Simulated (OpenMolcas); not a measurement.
# Pd²⁺ among point charges: CASSCF and CASPT2 levels and susceptibility, part 2 of 2

How does a field of 5 point charges split the states of Pd²⁺, and what χT follows?

OpenMolcas 26.06; ANO-RCC-VDZP, DKH2, active space 8 electrons in 5 orbitals (4d), orbitals: per spin and parity. Surroundings: 5 point charges of -1.5 e arranged as a trigonal bipyramid (D3h), 2.11 Å from the ion, with the axial distance 2.279 Å. The steps go on from the part before.

## Step 6: CASPT2: IPEA 0.25, imaginary shift 0.1 (closed shells correlated: 4s 4p)

File a.inp:

```
>>> COPY JOB001 $Project.JobIph
&CASPT2
Multistate=10 1 2 3 4 5 6 7 8 9 10
NoMult
Frozen=14
IPEA=0.25
Imaginary=0.1
MaxIter=60
WThr=0.0 0.3 0.05
PrWF=0.5
NoMix
>>> COPY JOB002 $Project.JobIph
&CASPT2
Multistate=15 1 2 3 4 5 6 7 8 9 10 11 12 13 14 15
NoMult
Frozen=14
IPEA=0.25
Imaginary=0.1
MaxIter=60
WThr=0.0 0.3 0.05
PrWF=0.5
NoMix
```

Command:

```bash
OMP_NUM_THREADS=1 MOLCAS_MEM=1689 MOLCAS_PROJECT=a pymolcas a.inp > a.log
```

What it wrote:

```text
Orbital specifications:
      -----------------------

      Symmetry species                           1
                                                 a
      Frozen orbitals                           14
      Inactive orbitals                          4
      Active orbitals                            5
      Secondary orbitals                        20
      Deleted orbitals                           0
      Number of basis functions                 43
Type of calculation                        SS-CASPT2
      Fock operator                              state-specific
      IPEA shift                                 0.25
      Real shift                                 0.00
      Imaginary shift                            0.10
      The input orbitals will be transformed to quasi-canonical
Reference energy:       -5044.6868075291
      E2 (Non-variational):      -0.3460618534
      Shift correction:          -0.0001799399
      E2 (Variational):          -0.3462417933
      Total energy:           -5045.0330493224
      Residual norm:              0.0000005287
      Reference weight:           0.93153
      Contributions to the CASPT2 correlation energy
      Active & Virtual Only:         -0.1757490589
      One Inactive Excited:          -0.1248341819
      Two Inactive Excited:          -0.0454786126
Reference energy:       -5044.6868075243
      E2 (Non-variational):      -0.3464918731
      Shift correction:          -0.0001798271
      E2 (Variational):          -0.3466717002
      Total energy:           -5045.0334792245
      Residual norm:              0.0000005319
      Reference weight:           0.93137
      Contributions to the CASPT2 correlation energy
      Active & Virtual Only:         -0.1758086721
      One Inactive Excited:          -0.1251742317
      Two Inactive Excited:          -0.0455089693
::    CASPT2 Root  1     Total energy:  -5045.03304932
::    CASPT2 Root  2     Total energy:  -5045.03347922
::    CASPT2 Root  3     Total energy:  -5045.02098474
::    CASPT2 Root  4     Total energy:  -5045.02098579
::    CASPT2 Root  5     Total energy:  -5045.01305772
::    CASPT2 Root  6     Total energy:  -5045.01300175
::    CASPT2 Root  7     Total energy:  -5045.00900436
::    CASPT2 Root  8     Total energy:  -5044.96709500
::    CASPT2 Root  9     Total energy:  -5044.96709947
::    CASPT2 Root 10     Total energy:  -5044.96060626
Orbital specifications:
      -----------------------

      Symmetry species                           1
                                                 a
      Frozen orbitals                           14
      Inactive orbitals                          4
      Active orbitals                            5
      Secondary orbitals                        20
      Deleted orbitals                           0
      Number of basis functions                 43
Type of calculation                        SS-CASPT2
      Fock operator                              state-specific
      IPEA shift                                 0.25
      Real shift                                 0.00
      Imaginary shift                            0.10
      The input orbitals will be transformed to quasi-canonical
Reference energy:       -5044.6298504621
      E2 (Non-variational):      -0.3562846574
      Shift correction:          -0.0002017216
      E2 (Variational):          -0.3564863790
      Total energy:           -5044.9863368411
      Residual norm:              0.0000001759
      Reference weight:           0.92843
      Contributions to the CASPT2 correlation energy
      Active & Virtual Only:         -0.1813177957
      One Inactive Excited:          -0.1250207681
      Two Inactive Excited:          -0.0499460937
Reference energy:       -5044.6243785321
      E2 (Non-variational):      -0.3571996957
      Shift correction:          -0.0002152446
      E2 (Variational):          -0.3574149403
      Total energy:           -5044.9817934724
      Residual norm:              0.0000007142
      Reference weight:           0.92781
      Contributions to the CASPT2 correlation energy
      Active & Virtual Only:         -0.1817310330
      One Inactive Excited:          -0.1250936289
      Two Inactive Excited:          -0.0503750338
::    CASPT2 Root  1     Total energy:  -5044.98633684
::    CASPT2 Root  2     Total energy:  -5044.98179347
::    CASPT2 Root  3     Total energy:  -5044.98168868
::    CASPT2 Root  4     Total energy:  -5044.97284989
::    CASPT2 Root  5     Total energy:  -5044.97285122
::    CASPT2 Root  6     Total energy:  -5044.94877478
::    CASPT2 Root  7     Total energy:  -5044.94877959
::    CASPT2 Root  8     Total energy:  -5044.94951449
::    CASPT2 Root  9     Total energy:  -5044.94016583
::    CASPT2 Root 10     Total energy:  -5044.94012357
::    CASPT2 Root 11     Total energy:  -5044.93752471
::    CASPT2 Root 12     Total energy:  -5044.93781716
::    CASPT2 Root 13     Total energy:  -5044.93774507
::    CASPT2 Root 14     Total energy:  -5044.93753307
::    CASPT2 Root 15     Total energy:  -5044.83912464
```

This run took 2.8 s in all on 1 thread of Arm Neoverse V1, shared host.

SS-CASPT2: lowest energy less the reference's lowest, -0.3465 hartree; reference weights 0.923 to 0.932.

Spin-free states, with their symmetry labels:

| state | degeneracy | E (cm-1) | free-ion L (%) |
| --- | --- | --- | --- |
| 3E | 2 | 0 | F (100) |
| 3E | 2 | 2695 | F (99) |
| 3A1 | 1 | 4435 | F (100) |
| 3A2 | 1 | 4447 | F (100) |
| 3A2 | 1 | 5324 | F (100) |
| 1A1 | 1 | 10299 | D (84) |
| 1E | 2 | 11308 | D (91) |
| 1E | 2 | 13259 | D (94) |
| 3E | 2 | 14522 | P (99) |
| 3A2 | 1 | 15947 | P (100) |
| 1A1 | 1 | 18381 | G (83) |
| 1E | 2 | 18543 | G (94) |
| 1E | 2 | 20437 | G (100) |
| 1A1 | 1 | 20964 | G (100) |
| 1E | 2 | 20980 | G (91) |
| 1A2 | 1 | 21011 | G (100) |
| 1A1 | 1 | 42609 | S (99) |

With spin-orbit coupling:

```json
{"E (cm-1)": "0", "Degeneracy": "1", "Label": "A2", "2S+1": "3", "g": ""}
{"E (cm-1)": "0", "Degeneracy": "1", "Label": "A1", "2S+1": "3", "g": ""}
{"E (cm-1)": "620", "Degeneracy": "2", "Label": "E", "2S+1": "3", "g": "0.00 0.00 4.40"}
{"E (cm-1)": "1860", "Degeneracy": "2", "Label": "E", "2S+1": "3", "g": "0.00 0.00 1.03"}
{"E (cm-1)": "3260", "Degeneracy": "1", "Label": "A1", "2S+1": "3", "g": ""}
{"E (cm-1)": "3940", "Degeneracy": "2", "Label": "E", "2S+1": "3", "g": "0.00 0.00 9.97"}
{"E (cm-1)": "4710", "Degeneracy": "2", "Label": "E", "2S+1": "3", "g": "0.00 0.00 5.49"}
{"E (cm-1)": "4830", "Degeneracy": "2", "Label": "E", "2S+1": "3", "g": "0.00 0.00 1.51"}
{"E (cm-1)": "5460", "Degeneracy": "1", "Label": "A2", "2S+1": "3", "g": ""}
{"E (cm-1)": "6710", "Degeneracy": "1", "Label": "A2", "2S+1": "3", "g": ""}
{"E (cm-1)": "6720", "Degeneracy": "1", "Label": "A1", "2S+1": "3", "g": ""}
{"E (cm-1)": "7820", "Degeneracy": "1", "Label": "A1", "2S+1": "3", "g": ""}
{"E (cm-1)": "8040", "Degeneracy": "2", "Label": "E", "2S+1": "3", "g": "0.00 0.00 2.38"}
{"E (cm-1)": "8090", "Degeneracy": "2", "Label": "E", "2S+1": "3", "g": "0.00 0.00 3.44"}
{"E (cm-1)": "12960", "Degeneracy": "1", "Label": "A1", "2S+1": "1", "g": ""}
{"E (cm-1)": "12980", "Degeneracy": "2", "Label": "E", "2S+1": "1", "g": "0.00 0.00 4.32"}
{"E (cm-1)": "13690", "Degeneracy": "2", "Label": "E", "2S+1": "3", "g": "0.00 0.00 2.28"}
{"E (cm-1)": "16960", "Degeneracy": "1", "Label": "A1", "2S+1": "3", "g": ""}
{"E (cm-1)": "17090", "Degeneracy": "2", "Label": "E", "2S+1": "3", "g": "0.00 0.00 5.30"}
{"E (cm-1)": "17290", "Degeneracy": "1", "Label": "A2", "2S+1": "3", "g": ""}
{"E (cm-1)": "17690", "Degeneracy": "2", "Label": "E", "2S+1": "3", "g": "0.00 0.00 2.19"}
{"E (cm-1)": "18210", "Degeneracy": "1", "Label": "A1", "2S+1": "3", "g": ""}
{"E (cm-1)": "18750", "Degeneracy": "2", "Label": "E", "2S+1": "3", "g": "0.00 0.00 3.46"}
{"E (cm-1)": "20810", "Degeneracy": "2", "Label": "E", "2S+1": "1", "g": "0.00 0.00 2.03"}
```

Powder χT (cm³ K/mol): 1.93 at 2 K, 1.95 at 5 K, 1.97 at 10 K, 2.00 at 20 K, 2.09 at 50 K, 2.24 at 100 K, 2.38 at 150 K, 2.51 at 200 K, 2.62 at 250 K, 2.71 at 300 K.

## Step 7: The methods side by side

A. CASSCF
B. SS-CASPT2, IPEA 0.25, imaginary shift 0.1 (closed shells correlated: 4s 4p)

| method | ground state | first state of that spin (cm-1) | first gap with spin-orbit (cm-1) | χT at 300 K |
| --- | --- | --- | --- | --- |
| A | 3E | 3E 2971 | 0.7 | 2.65 |
| B | 3E | 3E 2695 | 0.4 | 2.71 |

## Step 8: Results

What follows sums up all 2 parts.

| quantity | value |
| --- | --- |
| method | SS-CASPT2, IPEA 0.25, imaginary shift 0.1 (closed shells correlated: 4s 4p) |
| spin-free ground state | 3E, 2-fold in its orbital part |
| first state of the same spin within the active space | 3E at 2690 cm⁻¹ |
| lowest level | 1-fold A2 |
| next level | 0.4 cm⁻¹ |
| χT at 300 K | 2.71 cm³ K/mol |
| effective moment at 300 K | 4.65 μB |

Cost by method:

| method | time of its own steps | time with the reference |
| --- | --- | --- |
| A. CASSCF | 5.8 s | 5.8 s |
| B. SS-CASPT2, IPEA 0.25, imaginary shift 0.1, +4s 4p | 2.8 s | 8.6 s |

Times are of one thread on a shared host.

What this shows: The spin-free ground state (3E) comes to 100 % from free-ion F terms and keeps the highest spin of the shell. χT at 300 K is 2.71, against 1.00 cm³ K/mol for the spin alone, so orbital moment adds to it. CASPT2 does not keep the components of a term degenerate, and the means are used. The field of point charges can differ much from that of real complexes. Point charges carry no covalency, so the field is a model and not that of real ligands.
